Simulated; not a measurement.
# AlGeF (triplet): PBE, revPBE, r2SCAN over a scan of the distance Al2–Ge3, cc-pVDZ

How well do these functionals follow the top wave-function level for AlGeF (triplet) over a scan of the distance Al2–Ge3?

Method: cc-pVDZ, all electrons in the functionals; program: unnamed code, Gaussian basis.

The runs, in order: PBE, revPBE, r2SCAN, at 1.963 Å; 2.143 Å; 2.413 Å; 2.605 Å; 2.945 Å; 3.318 Å; 3.904 Å; 4.367 Å; 5.341 Å; 6.593 Å; 8.061 Å.

36 further runs of the same task are left out: 11 for a known fault of the program, 18 that didn't finish, 7 set aside as unsound or not needed.

## (1) The system

The geometry derives from a PBE0/def2-TZVP stationary point (not a proven minimum). One bond is set to the value named and the two fragments are kept rigid. No spin-orbit coupling is included. The filled d shell of Ge may be among the frozen orbitals whatever the setting's name suggests; the logs give the count.

3 atoms, charge 0, spin multiplicity 3.

Atoms are counted from 1 here; the program's logs count them from 0.

Bond lengths: F1–Al2 1.648 Å, Al2–Ge3 2.413 Å. Angles: F1–Al2–Ge3 180.0°.

As a file:

```csv
atom,x (Å),y (Å),z (Å)
F1,0.00000,0.00000,-1.90310
Al2,0.00000,0.00000,-0.25490
Ge3,0.00000,0.00000,2.15800
```

No dispersion term is added.

The geometry shown and the zero of energy belong to the point 2.413 Å. The yardstick, UCCSDT(Q), and other wave-function levels (R restricted, U unrestricted, valence and pair active spaces) come from earlier runs.

## (2) PBE, 1.963 Å

in.yaml

```yaml
crystal:
  periodic: [false, false, false]
  atoms:
    - {symbol: F, position_ang: [0.000000, 0.000000, -1.753133]}
    - {symbol: Al, position_ang: [0.000000, 0.000000, -0.104933]}
    - {symbol: Ge, position_ang: [0.000000, 0.000000, 1.858067]}
basis:
  gaussian: {orbitals: cc-pVDZ}
magnetization: {spin_polarized: true, initial_magnetization: 2}
hamiltonian: {xc: {name: PBE}}
output: {orbitals: {seedname: orbitals}}
```

On the command line:

```console
dft run in.yaml --threads 1 --pin off --events-out ev --progress --plain --max-ram 2393MiB
```

Output, shortened:

```text
Functional definition: PBE
  name "PBE"
  cite "Perdew, Burke & Ernzerhof, Phys. Rev. Lett. 77, 3865 (1996) doi:10.1103/PhysRevLett.77.3865"
  parent pbe
[...]
764 factors; their error is unknown
[...]
mean field -65815.25324824 eV, -2418.6659456919 hartree, gradient 5.6e-5 eV, S^2 2.003067; 0 other end points of the search recorded, 0 dependent functions left out
reference -65815.25328236 eV, -2418.6659469459 hartree; 28, 26 occupied and 31, 33 virtual orbitals, 764 factors
Total energy: -65815.25328236 eV, -2418.6659469459 hartree
```

Wall time 1.4 s (1 thread of Intel Xeon Platinum 8488C, shared host).

From the report: ⟨S²⟩ of the determinant 2.003 (pure triplet: 2.00).

## (3) PBE, 2.143 Å

in.yaml

```yaml
crystal:
  periodic: [false, false, false]
  atoms:
    - {symbol: F, position_ang: [0.000000, 0.000000, -1.813133]}
    - {symbol: Al, position_ang: [0.000000, 0.000000, -0.164933]}
    - {symbol: Ge, position_ang: [0.000000, 0.000000, 1.978067]}
basis:
  gaussian: {orbitals: cc-pVDZ}
magnetization: {spin_polarized: true, initial_magnetization: 2}
hamiltonian: {xc: {name: PBE}}
output: {orbitals: {seedname: orbitals}}
```

The command is unchanged.

Output, shortened:

```text
Functional definition: PBE
  name "PBE"
  cite "Perdew, Burke & Ernzerhof, Phys. Rev. Lett. 77, 3865 (1996) doi:10.1103/PhysRevLett.77.3865"
  parent pbe
[...]
764 factors; their error is unknown
[...]
mean field -65816.44391505 eV, -2418.7097018902 hartree, gradient 7.9e-5 eV, S^2 2.002891; 0 other end points of the search recorded, 0 dependent functions left out
reference -65816.44394933 eV, -2418.7097031500 hartree; 28, 26 occupied and 31, 33 virtual orbitals, 764 factors
Total energy: -65816.44394933 eV, -2418.7097031500 hartree
```

Run time: 1.5 s. Hardware: 1 thread of Intel Xeon Platinum 8488C, shared host.

From the report: ⟨S²⟩ of the determinant 2.003 (pure triplet: 2.00).

## (4) PBE, 2.413 Å

in.yaml

```yaml
crystal:
  periodic: [false, false, false]
  atoms:
    - {symbol: F, position_ang: [0.000000, 0.000000, -1.903100]}
    - {symbol: Al, position_ang: [0.000000, 0.000000, -0.254900]}
    - {symbol: Ge, position_ang: [0.000000, 0.000000, 2.158000]}
basis:
  gaussian: {orbitals: cc-pVDZ}
magnetization: {spin_polarized: true, initial_magnetization: 2}
hamiltonian: {xc: {name: PBE}}
output: {orbitals: {seedname: orbitals}}
```

Same command.

Output, shortened:

```text
Functional definition: PBE
  name "PBE"
  cite "Perdew, Burke & Ernzerhof, Phys. Rev. Lett. 77, 3865 (1996) doi:10.1103/PhysRevLett.77.3865"
  parent pbe
[...]
764 factors; their error is unknown
[...]
mean field -65816.94892919 eV, -2418.7282608174 hartree, gradient 1.9e-5 eV, S^2 2.002670; 0 other end points of the search recorded, 0 dependent functions left out
reference -65816.94896396 eV, -2418.7282620952 hartree; 28, 26 occupied and 31, 33 virtual orbitals, 764 factors
Total energy: -65816.94896396 eV, -2418.7282620952 hartree
```

Run time: 1.3 s. Hardware: 1 thread of Intel Xeon Platinum 8488C, shared host.

From the report: ⟨S²⟩ of the determinant 2.003 (pure triplet: 2.00).

## (5) PBE, 2.605 Å

in.yaml

```yaml
crystal:
  periodic: [false, false, false]
  atoms:
    - {symbol: F, position_ang: [0.000000, 0.000000, -1.967133]}
    - {symbol: Al, position_ang: [0.000000, 0.000000, -0.318933]}
    - {symbol: Ge, position_ang: [0.000000, 0.000000, 2.286067]}
basis:
  gaussian: {orbitals: cc-pVDZ}
magnetization: {spin_polarized: true, initial_magnetization: 2}
hamiltonian: {xc: {name: PBE}}
output: {orbitals: {seedname: orbitals}}
```

Same command.

Output, shortened:

```text
Functional definition: PBE
  name "PBE"
  cite "Perdew, Burke & Ernzerhof, Phys. Rev. Lett. 77, 3865 (1996) doi:10.1103/PhysRevLett.77.3865"
  parent pbe
[...]
764 factors; their error is unknown
[...]
mean field -65816.86946820 eV, -2418.7253406797 hartree, gradient 5.3e-5 eV, S^2 2.002884; 0 other end points of the search recorded, 0 dependent functions left out
reference -65816.86950343 eV, -2418.7253419746 hartree; 28, 26 occupied and 31, 33 virtual orbitals, 764 factors
Total energy: -65816.86950343 eV, -2418.7253419746 hartree
```

It took 1.2 s on 1 thread of Intel Xeon Platinum 8488C, shared host.

From the report: ⟨S²⟩ of the determinant 2.003 (pure triplet: 2.00).

From 2.413 Å: +1.8 kcal/mol.

## (6) PBE, 2.945 Å

in.yaml

```yaml
crystal:
  periodic: [false, false, false]
  atoms:
    - {symbol: F, position_ang: [0.000000, 0.000000, -2.080467]}
    - {symbol: Al, position_ang: [0.000000, 0.000000, -0.432267]}
    - {symbol: Ge, position_ang: [0.000000, 0.000000, 2.512733]}
basis:
  gaussian: {orbitals: cc-pVDZ}
magnetization: {spin_polarized: true, initial_magnetization: 2}
hamiltonian: {xc: {name: PBE}}
output: {orbitals: {seedname: orbitals}}
```

Launched as before.

Output, shortened:

```text
Functional definition: PBE
  name "PBE"
  cite "Perdew, Burke & Ernzerhof, Phys. Rev. Lett. 77, 3865 (1996) doi:10.1103/PhysRevLett.77.3865"
  parent pbe
[...]
764 factors; their error is unknown
[...]
mean field -65816.45489501 eV, -2418.7101053964 hartree, gradient 3.3e-5 eV, S^2 2.004413; 5 other end points of the search recorded, 0 dependent functions left out
reference -65816.45493136 eV, -2418.7101067320 hartree; 28, 26 occupied and 31, 33 virtual orbitals, 764 factors
Total energy: -65816.45493136 eV, -2418.7101067320 hartree
```

Run time: 3.4 s. Hardware: 1 thread of Intel Xeon Platinum 8488C, shared host.

From the report: ⟨S²⟩ of the determinant 2.004 (pure triplet: 2.00).

From 2.413 Å: +11.4 kcal/mol.

## (7) PBE, 3.318 Å

in.yaml

```yaml
crystal:
  periodic: [false, false, false]
  atoms:
    - {symbol: F, position_ang: [0.000000, 0.000000, -2.204800]}
    - {symbol: Al, position_ang: [0.000000, 0.000000, -0.556600]}
    - {symbol: Ge, position_ang: [0.000000, 0.000000, 2.761400]}
basis:
  gaussian: {orbitals: cc-pVDZ}
magnetization: {spin_polarized: true, initial_magnetization: 2}
hamiltonian: {xc: {name: PBE}}
output: {orbitals: {seedname: orbitals}}
```

The command is unchanged.

Output, shortened:

```text
Functional definition: PBE
  name "PBE"
  cite "Perdew, Burke & Ernzerhof, Phys. Rev. Lett. 77, 3865 (1996) doi:10.1103/PhysRevLett.77.3865"
  parent pbe
[...]
764 factors; their error is unknown
[...]
mean field -65816.00725644 eV, -2418.6936549821 hartree, gradient 1.4e-5 eV, S^2 2.005803; 4 other end points of the search recorded, 0 dependent functions left out
reference -65816.00729412 eV, -2418.6936563668 hartree; 28, 26 occupied and 31, 33 virtual orbitals, 764 factors
Total energy: -65816.00729412 eV, -2418.6936563668 hartree
```

Run time: 2.9 s. Hardware: 1 thread of Intel Xeon Platinum 8488C, shared host.

From the report: ⟨S²⟩ of the determinant 2.006 (pure triplet: 2.00).

From 2.413 Å: +21.7 kcal/mol.

## (8) PBE, 3.904 Å

in.yaml

```yaml
crystal:
  periodic: [false, false, false]
  atoms:
    - {symbol: F, position_ang: [0.000000, 0.000000, -2.400133]}
    - {symbol: Al, position_ang: [0.000000, 0.000000, -0.751933]}
    - {symbol: Ge, position_ang: [0.000000, 0.000000, 3.152067]}
basis:
  gaussian: {orbitals: cc-pVDZ}
magnetization: {spin_polarized: true, initial_magnetization: 2}
hamiltonian: {xc: {name: PBE}}
output: {orbitals: {seedname: orbitals}}
```

Launched as before.

Output, shortened:

```text
Functional definition: PBE
  name "PBE"
  cite "Perdew, Burke & Ernzerhof, Phys. Rev. Lett. 77, 3865 (1996) doi:10.1103/PhysRevLett.77.3865"
  parent pbe
[...]
640 factors; integrals over basis functions are off by at most 8.8e-4 eV
[...]
mean field -65815.59993521 eV, -2418.6786862030 hartree, gradient 2.2e-6 eV, S^2 2.004473; 4 other end points of the search recorded, 0 dependent functions left out
reference -65815.59997302 eV, -2418.6786875926 hartree; 28, 26 occupied and 31, 33 virtual orbitals, 640 factors
Total energy: -65815.59997302 eV, -2418.6786875926 hartree
```

Wall time 3.8 s (1 thread of Intel Xeon Platinum 8488C, shared host).

From the report: ⟨S²⟩ of the determinant 2.004 (pure triplet: 2.00).

From 2.413 Å: +31.1 kcal/mol.

## (9) PBE, 4.367 Å

in.yaml

```yaml
crystal:
  periodic: [false, false, false]
  atoms:
    - {symbol: F, position_ang: [0.000000, 0.000000, -2.554467]}
    - {symbol: Al, position_ang: [0.000000, 0.000000, -0.906267]}
    - {symbol: Ge, position_ang: [0.000000, 0.000000, 3.460733]}
basis:
  gaussian: {orbitals: cc-pVDZ}
magnetization: {spin_polarized: true, initial_magnetization: 2}
hamiltonian: {xc: {name: PBE}}
output: {orbitals: {seedname: orbitals}}
```

Same command.

Output, shortened:

```text
Functional definition: PBE
  name "PBE"
  cite "Perdew, Burke & Ernzerhof, Phys. Rev. Lett. 77, 3865 (1996) doi:10.1103/PhysRevLett.77.3865"
  parent pbe
[...]
640 factors; integrals over basis functions are off by at most 8.8e-4 eV
[...]
mean field -65815.46231550 eV, -2418.6736287721 hartree, gradient 3.1e-6 eV, S^2 2.003120; 4 other end points of the search recorded, 0 dependent functions left out
reference -65815.46235392 eV, -2418.6736301840 hartree; 28, 26 occupied and 31, 33 virtual orbitals, 640 factors
Total energy: -65815.46235392 eV, -2418.6736301840 hartree
```

Run time: 7.5 s. Hardware: 1 thread of Intel Xeon Platinum 8488C, shared host.

From the report: ⟨S²⟩ of the determinant 2.003 (pure triplet: 2.00).

From 2.413 Å: +34.3 kcal/mol.

## (10) PBE, 5.341 Å

in.yaml

```yaml
crystal:
  periodic: [false, false, false]
  atoms:
    - {symbol: F, position_ang: [0.000000, 0.000000, -2.879133]}
    - {symbol: Al, position_ang: [0.000000, 0.000000, -1.230933]}
    - {symbol: Ge, position_ang: [0.000000, 0.000000, 4.110067]}
basis:
  gaussian: {orbitals: cc-pVDZ}
magnetization: {spin_polarized: true, initial_magnetization: 2}
hamiltonian: {xc: {name: PBE}}
output: {orbitals: {seedname: orbitals}}
```

Same command.

Output, shortened:

```text
Functional definition: PBE
  name "PBE"
  cite "Perdew, Burke & Ernzerhof, Phys. Rev. Lett. 77, 3865 (1996) doi:10.1103/PhysRevLett.77.3865"
  parent pbe
[...]
640 factors; integrals over basis functions are off by at most 8.8e-4 eV
[...]
mean field -65815.37080928 eV, -2418.6702659803 hartree, gradient 6.5e-6 eV, S^2 2.002026; 4 other end points of the search recorded, 0 dependent functions left out
reference -65815.37084985 eV, -2418.6702674714 hartree; 28, 26 occupied and 31, 33 virtual orbitals, 640 factors
Total energy: -65815.37084985 eV, -2418.6702674714 hartree
```

It took 10 s on 1 thread of Intel Xeon Platinum 8488C, shared host.

From the report: ⟨S²⟩ of the determinant 2.002 (pure triplet: 2.00).

From 2.413 Å: +36.4 kcal/mol.

## (11) PBE, 6.593 Å

in.yaml

```yaml
crystal:
  periodic: [false, false, false]
  atoms:
    - {symbol: F, position_ang: [0.000000, 0.000000, -3.296467]}
    - {symbol: Al, position_ang: [0.000000, 0.000000, -1.648267]}
    - {symbol: Ge, position_ang: [0.000000, 0.000000, 4.944733]}
basis:
  gaussian: {orbitals: cc-pVDZ}
magnetization: {spin_polarized: true, initial_magnetization: 2}
hamiltonian: {xc: {name: PBE}}
output: {orbitals: {seedname: orbitals}}
```

Launched as before.

Output, shortened:

```text
Functional definition: PBE
  name "PBE"
  cite "Perdew, Burke & Ernzerhof, Phys. Rev. Lett. 77, 3865 (1996) doi:10.1103/PhysRevLett.77.3865"
  parent pbe
[...]
640 factors; integrals over basis functions are off by at most 8.8e-4 eV
[...]
mean field -65815.35360133 eV, -2418.6696336000 hartree, gradient 2.1e-6 eV, S^2 2.001832; 5 other end points of the search recorded, 0 dependent functions left out
reference -65815.35364476 eV, -2418.6696351959 hartree; 28, 26 occupied and 31, 33 virtual orbitals, 640 factors
Total energy: -65815.35364476 eV, -2418.6696351959 hartree
```

It took 7 s on 1 thread of Intel Xeon Platinum 8488C, shared host.

From the report: ⟨S²⟩ of the determinant 2.002 (pure triplet: 2.00).

From 2.413 Å: +36.8 kcal/mol.

## (12) PBE, 8.061 Å

in.yaml

```yaml
crystal:
  periodic: [false, false, false]
  atoms:
    - {symbol: F, position_ang: [0.000000, 0.000000, -3.785800]}
    - {symbol: Al, position_ang: [0.000000, 0.000000, -2.137600]}
    - {symbol: Ge, position_ang: [0.000000, 0.000000, 5.923400]}
basis:
  gaussian: {orbitals: cc-pVDZ}
magnetization: {spin_polarized: true, initial_magnetization: 2}
hamiltonian: {xc: {name: PBE}}
output: {orbitals: {seedname: orbitals}}
```

The command is unchanged.

Output, shortened:

```text
Functional definition: PBE
  name "PBE"
  cite "Perdew, Burke & Ernzerhof, Phys. Rev. Lett. 77, 3865 (1996) doi:10.1103/PhysRevLett.77.3865"
  parent pbe
[...]
640 factors; integrals over basis functions are off by at most 8.8e-4 eV
[...]
mean field -65815.35092251 eV, -2418.6695351551 hartree, gradient 8.2e-6 eV, S^2 2.001834; 4 other end points of the search recorded, 0 dependent functions left out
reference -65815.35096910 eV, -2418.6695368673 hartree; 28, 26 occupied and 31, 33 virtual orbitals, 640 factors
Total energy: -65815.35096910 eV, -2418.6695368673 hartree
```

Run time: 9.5 s. Hardware: 1 thread of Intel Xeon Platinum 8488C, shared host.

From the report: ⟨S²⟩ of the determinant 2.002 (pure triplet: 2.00).

From 2.413 Å: +36.9 kcal/mol.

## (13) revPBE, 1.963 Å

in.yaml

```yaml
crystal:
  periodic: [false, false, false]
  atoms:
    - {symbol: F, position_ang: [0.000000, 0.000000, -1.753133]}
    - {symbol: Al, position_ang: [0.000000, 0.000000, -0.104933]}
    - {symbol: Ge, position_ang: [0.000000, 0.000000, 1.858067]}
basis:
  gaussian: {orbitals: cc-pVDZ}
magnetization: {spin_polarized: true, initial_magnetization: 2}
hamiltonian: {xc: {name: revPBE}}
```

The command is unchanged.

Output, shortened:

```text
Functional definition: revPBE
  name "revPBE"
  cite "Zhang & Yang, Phys. Rev. Lett. 80, 890 (1998) doi:10.1103/PhysRevLett.80.890"
  cite "Perdew, Burke & Ernzerhof, Phys. Rev. Lett. 77, 3865 (1996) doi:10.1103/PhysRevLett.77.3865"
[...]
764 factors; their error is unknown
[...]
mean field -65823.31615926 eV, -2418.9622522067 hartree, gradient 1.6e-5 eV, S^2 2.003989; 0 other end points of the search recorded, 0 dependent functions left out
reference -65823.31620170 eV, -2418.9622537665 hartree; 28, 26 occupied and 31, 33 virtual orbitals, 764 factors
Total energy: -65823.31620170 eV, -2418.9622537665 hartree
```

Wall time 1.6 s (1 thread of Intel Xeon Platinum 8488C, shared host).

From the report: ⟨S²⟩ of the determinant 2.004 (pure triplet: 2.00).

[end of part 1 of 3]
